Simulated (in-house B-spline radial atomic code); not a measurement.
# Es¹⁹⁺: ionisation energy by several methods


Method: Dirac-Coulomb, several functionals; spherical all-electron atom at the radial basis limit. Code: in-house B-spline radial atomic code version 1.

## (1) The atom as given

| Quantity | Value |
| --- | --- |
| element | einsteinium (Z = 99) |
| charge | +19 |
| electrons | 80 |
| configuration | [Xe] 4f14 5d10 6s2 |
| nucleus | Fermi, rms radius 5.850 fm |

Outer shells as boxes (Hund's rule):

[Xe] 4f14 5d10 6s2
```
[Xe] core
4f [↑↓][↑↓][↑↓][↑↓][↑↓][↑↓][↑↓]
5d [↑↓][↑↓][↑↓][↑↓][↑↓]
6s [↑↓]
```

## (2) PBE

Settings, as recorded:

```ini
Z = 99
electrons = 80.0
configuration = [Xe] 4f14 5d10 6s2
hamiltonian = dirac
method = pbe,pbe
spin_polarised = False
nucleus = fermi
rms_radius = 5.850476623640732
mass_number = 252
atomic_mass = 252.082979173
speed_of_light = 137.035999084
```

From the run's result record (rounded, not every field):

```text
{
  "status": "converged",
  "scf [iteration, energy, orbital gradient]": [
    [1, -33816.2213924, 2.76],
    [2, -33848.5304502, 0.966],
    [3, -33856.9889155, 0.242],
    [4, -33857.4581695, 0.0755],
    [5, -33857.4900616, 0.0239],
    [6, -33857.4958246, 0.00821],
    [7, -33857.4962859, 0.0001],
    [8, -33857.496286, 1.91e-06],
    [9, -33857.496286, 5.79e-08]
  ],
  "energy [hartree]": {"total": -33857.496286, "kinetic": 43304.9153903, "nuclear": -87859.5819421, "coulomb": 11230.2480538, "xc": -533.077788013},
  "breit [hartree]": {"gaunt": 55.16292, "retardation": -5.760665, "frequency_dependence": -1.421461},
  "qed [hartree]": {"self_energy": 47.09771, "uehling": -13.24764, "wichmann_kroll": 0.761473},
  "recoil [hartree]": 0.04023661,
  "total_with_corrections [hartree]": -33774.8637154,
  "orbitals [hartree, bohr; first row names the columns]": [
    ["name", "occ", "eps", "<r>", "<r^2>", "<1/r>", "r_max", "density_at_nucleus", "small_component", "breit_shift", "self_energy", "hyperfine_A/g_I (MHz)"],
    ["1s1/2", 2.0, -5108.3221, 0.012204, 0.00021158, 140.55, 0.007066, 3786200.0, 0.15137, 24.384, 17.49, 655160000.0],
    ["2s1/2", 2.0, -994.12534, 0.05032, 0.0030759, 36.182, 0.043256, 696450.0, 0.036242, 3.4661, 3.068, 110730000.0],
    ["2p1/2", 2.0, -962.9837, 0.040249, 0.0020772, 36.237, 0.030131, 96599.0, 0.036512, 5.5172, 0.55622, 38620000.0],
    ["2p3/2", 4.0, -759.08445, 0.051484, 0.0032338, 24.822, 0.040019, "-", 0.029841, 3.2859, 0.40133, 2054700.0],
    ["3s1/2", 2.0, -268.17734, 0.13148, 0.019959, 13.045, 0.12263, 168600.0, 0.012579, 0.84865, 0.73187, 26450000.0],
    ["3p1/2", 2.0, -253.62979, 0.12286, 0.017758, 12.973, 0.11288, 26385.0, 0.012567, 1.2677, 0.1619, 9554700.0],
    ["3p3/2", 4.0, -205.73495, 0.14293, 0.02378, 9.9429, 0.13232, "-", 0.010599, 0.77535, 0.116, 507890.0],
    ["3d3/2", 4.0, -182.76463, 0.12271, 0.017673, 9.8453, 0.10115, "-", 0.010492, 0.69242, 0.0012213, 269990.0],
    ["3d5/2", 6.0, -173.49234, 0.12849, 0.019252, 9.2846, 0.10619, "-", 0.010024, 0.53948, 0.020668, 98707.0],
    ["4s1/2", 2.0, -82.242883, 0.28346, 0.090884, 5.609, 0.27172, 47456.0, 0.0047143, 0.2473, 0.20461, 7419100.0],
    ["4p1/2", 2.0, -75.473993, 0.28035, 0.089642, 5.5056, 0.26681, 7450.6, 0.0046195, 0.35107, 0.043999, 2639000.0],
    ["4p3/2", 4.0, -62.471829, 0.31851, 0.11524, 4.4678, 0.30347, "-", 0.0038643, 0.20771, 0.031293, 139040.0],
    ["4d3/2", 4.0, -51.7557, 0.3122, 0.11224, 4.2966, 0.29004, "-", 0.0036495, 0.17026, 0.0009978, 68970.0],
    ["4d5/2", 6.0, -49.427751, 0.32313, 0.11999, 4.0992, 0.30019, "-", 0.0034752, 0.13081, 0.0057183, 25056.0],
    ["5s1/2", 2.0, -29.98819, 0.56887, 0.36132, 2.5873, 0.55034, 13478.0, 0.001685, 0.072164, 0.058007, 2105200.0],
    ["5p1/2", 2.0, -27.154723, 0.58332, 0.38133, 2.4874, 0.56064, 2043.1, 0.0015941, 0.096207, 0.01195, 719420.0],
    ["5p3/2", 4.0, -23.607973, 0.65319, 0.47716, 2.1113, 0.62961, "-", 0.0013409, 0.056434, 0.0085916, 38314.0],
    ["4f5/2", 6.0, -35.343363, 0.30549, 0.10837, 3.8641, 0.25056, "-", 0.0031388, 0.091329, -0.0011393, 13130.0],
    ["4f7/2", 8.0, -34.696531, 0.31067, 0.11191, 3.7902, 0.25489, "-", 0.0030671, 0.072928, 0.00093933, 6916.1],
    ["5d3/2", 4.0, -19.329618, 0.69467, 0.54339, 1.9374, 0.65948, "-", 0.0011684, 0.04084, 0.00028845, 17176.0],
    ["5d5/2", 6.0, -18.751264, 0.71462, 0.57461, 1.8684, 0.67927, "-", 0.0011177, 0.031268, 0.0014601, 6274.7],
    ["6s1/2", 2.0, -14.471639, 1.0487, 1.2186, 1.3413, 1.0408, 4446.8, 0.00067113, 0.023851, 0.019127, 694370.0]
  ],
  "sum_r [bohr^k]": {"-1": 887.741, "1": 26.74209, "2": 15.36912},
  "density_at_nucleus [bohr^-3]": 9698148.0,
  "ionisation_energy [hartree]": 14.8677577,
  "ionisation_energy_with_corrections [hartree]": 14.8420425
}
```

It took 1.6 s on 1 thread, shared host.

The run also solves the next ion with the same method; the record keeps the difference, ionisation_energy.

## (3) RPBE

Changes to the settings of step 2:

```diff
@@ -4,3 +4,3 @@
 hamiltonian = dirac
-method = pbe,pbe
+method = rpbe,pbe
 spin_polarised = False
```

From the record:

```text
{
  "status": "converged",
  "scf [iteration, energy, orbital gradient]": [
    [1, -33817.1396808, 2.76],
    [2, -33849.4918064, 0.967],
    [3, -33857.9148641, 0.242],
    [4, -33858.383544, 0.0755],
    [5, -33858.415495, 0.0239],
    [6, -33858.4212558, 0.00818],
    [7, -33858.4217138, 9.24e-05],
    [8, -33858.4217139, 2.5e-06],
    [9, -33858.4217139, 7.74e-08]
  ],
  "energy [hartree]": {"total": -33858.4217139, "kinetic": 43307.5093154, "nuclear": -87862.3000887, "coulomb": 11230.3830096, "xc": -534.013950194},
  "breit [hartree]": {"gaunt": 55.16369, "retardation": -5.760352, "frequency_dependence": -1.421418},
  "qed [hartree]": {"self_energy": 47.10799, "uehling": -13.25143, "wichmann_kroll": 0.7616109},
  "recoil [hartree]": 0.0402401,
  "total_with_corrections [hartree]": -33775.7813808,
  "orbitals [hartree, bohr; first row names the columns]": [
    ["name", "occ", "eps", "<r>"],
    ["1s1/2", 2.0, -5108.4638, 0.012204],
    ["2s1/2", 2.0, -994.15821, 0.050318],
    ["2p1/2", 2.0, -962.95121, 0.04025],
    ["2p3/2", 4.0, -759.06405, 0.051485],
    ["3s1/2", 2.0, -268.18576, 0.13148],
    ["3p1/2", 2.0, -253.62145, 0.12287],
    ["3p3/2", 4.0, -205.72831, 0.14293],
    ["3d3/2", 4.0, -182.75926, 0.12271],
    ["3d5/2", 6.0, -173.48727, 0.12849],
    ["4s1/2", 2.0, -82.246562, 0.28345],
    ["4p1/2", 2.0, -75.471851, 0.28035],
    ["4p3/2", 4.0, -62.470742, 0.3185],
    ["4d3/2", 4.0, -51.753496, 0.31218],
    ["4d5/2", 6.0, -49.4256, 0.32311],
    ["5s1/2", 2.0, -29.987022, 0.56895],
    ["5p1/2", 2.0, -27.152392, 0.58343],
    ["5p3/2", 4.0, -23.609128, 0.65319],
    ["4f5/2", 6.0, -35.340065, 0.30548],
    ["4f7/2", 8.0, -34.693248, 0.31067],
    ["5d3/2", 4.0, -19.329957, 0.69456],
    ["5d5/2", 6.0, -18.751842, 0.71445],
    ["6s1/2", 2.0, -14.459826, 1.0487]
  ],
  "sum_r [bohr^k]": {"-1": 887.7687, "1": 26.7407, "2": 15.3669},
  "ionisation_energy [hartree]": 14.8551955,
  "ionisation_energy_with_corrections [hartree]": 14.829428
}
```

Run time: 1.6 s. Hardware: 1 thread, shared host.

## (4) Results

| method | rung | total energy (hartree) | ΔSCF (eV) | with Breit, QED, recoil (eV) | −ε highest (eV) | corrected ΔSCF less tabulated (eV) |
| --- | --- | --- | --- | --- | --- | --- |
| PBE | GGA | -33857.4963 | 404.57 | 403.87 | 393.79 (6s1/2) | +5.87 |
| RPBE | GGA | -33858.4217 | 404.23 | 403.53 | 393.47 (6s1/2) | +5.53 |

What this shows: The tabulated ionisation energy is 398 ± 4 eV (tabulated theoretical; NIST Atomic Spectra Database). RPBE comes nearest (+5.53 eV) and PBE is farthest (+5.87 eV, 1.5 %). All methods miss on the same side by much the same amount, which points to something that they share. Open shells are averaged (over orientations, and over spins where the run is restricted), while tables refer to the lowest levels.

Members of this set that are not shown: 2 used exact exchange with fractional occupations of an open shell, which is unsound here.

What each method cost (CPU seconds, one thread, shared host; runs marked * also made radial tables):

| method | CPU time | miss (eV) |
| --- | --- | --- |
| PBE | 1.6 s | +5.87 |
| RPBE | 1.6 s | +5.53 |
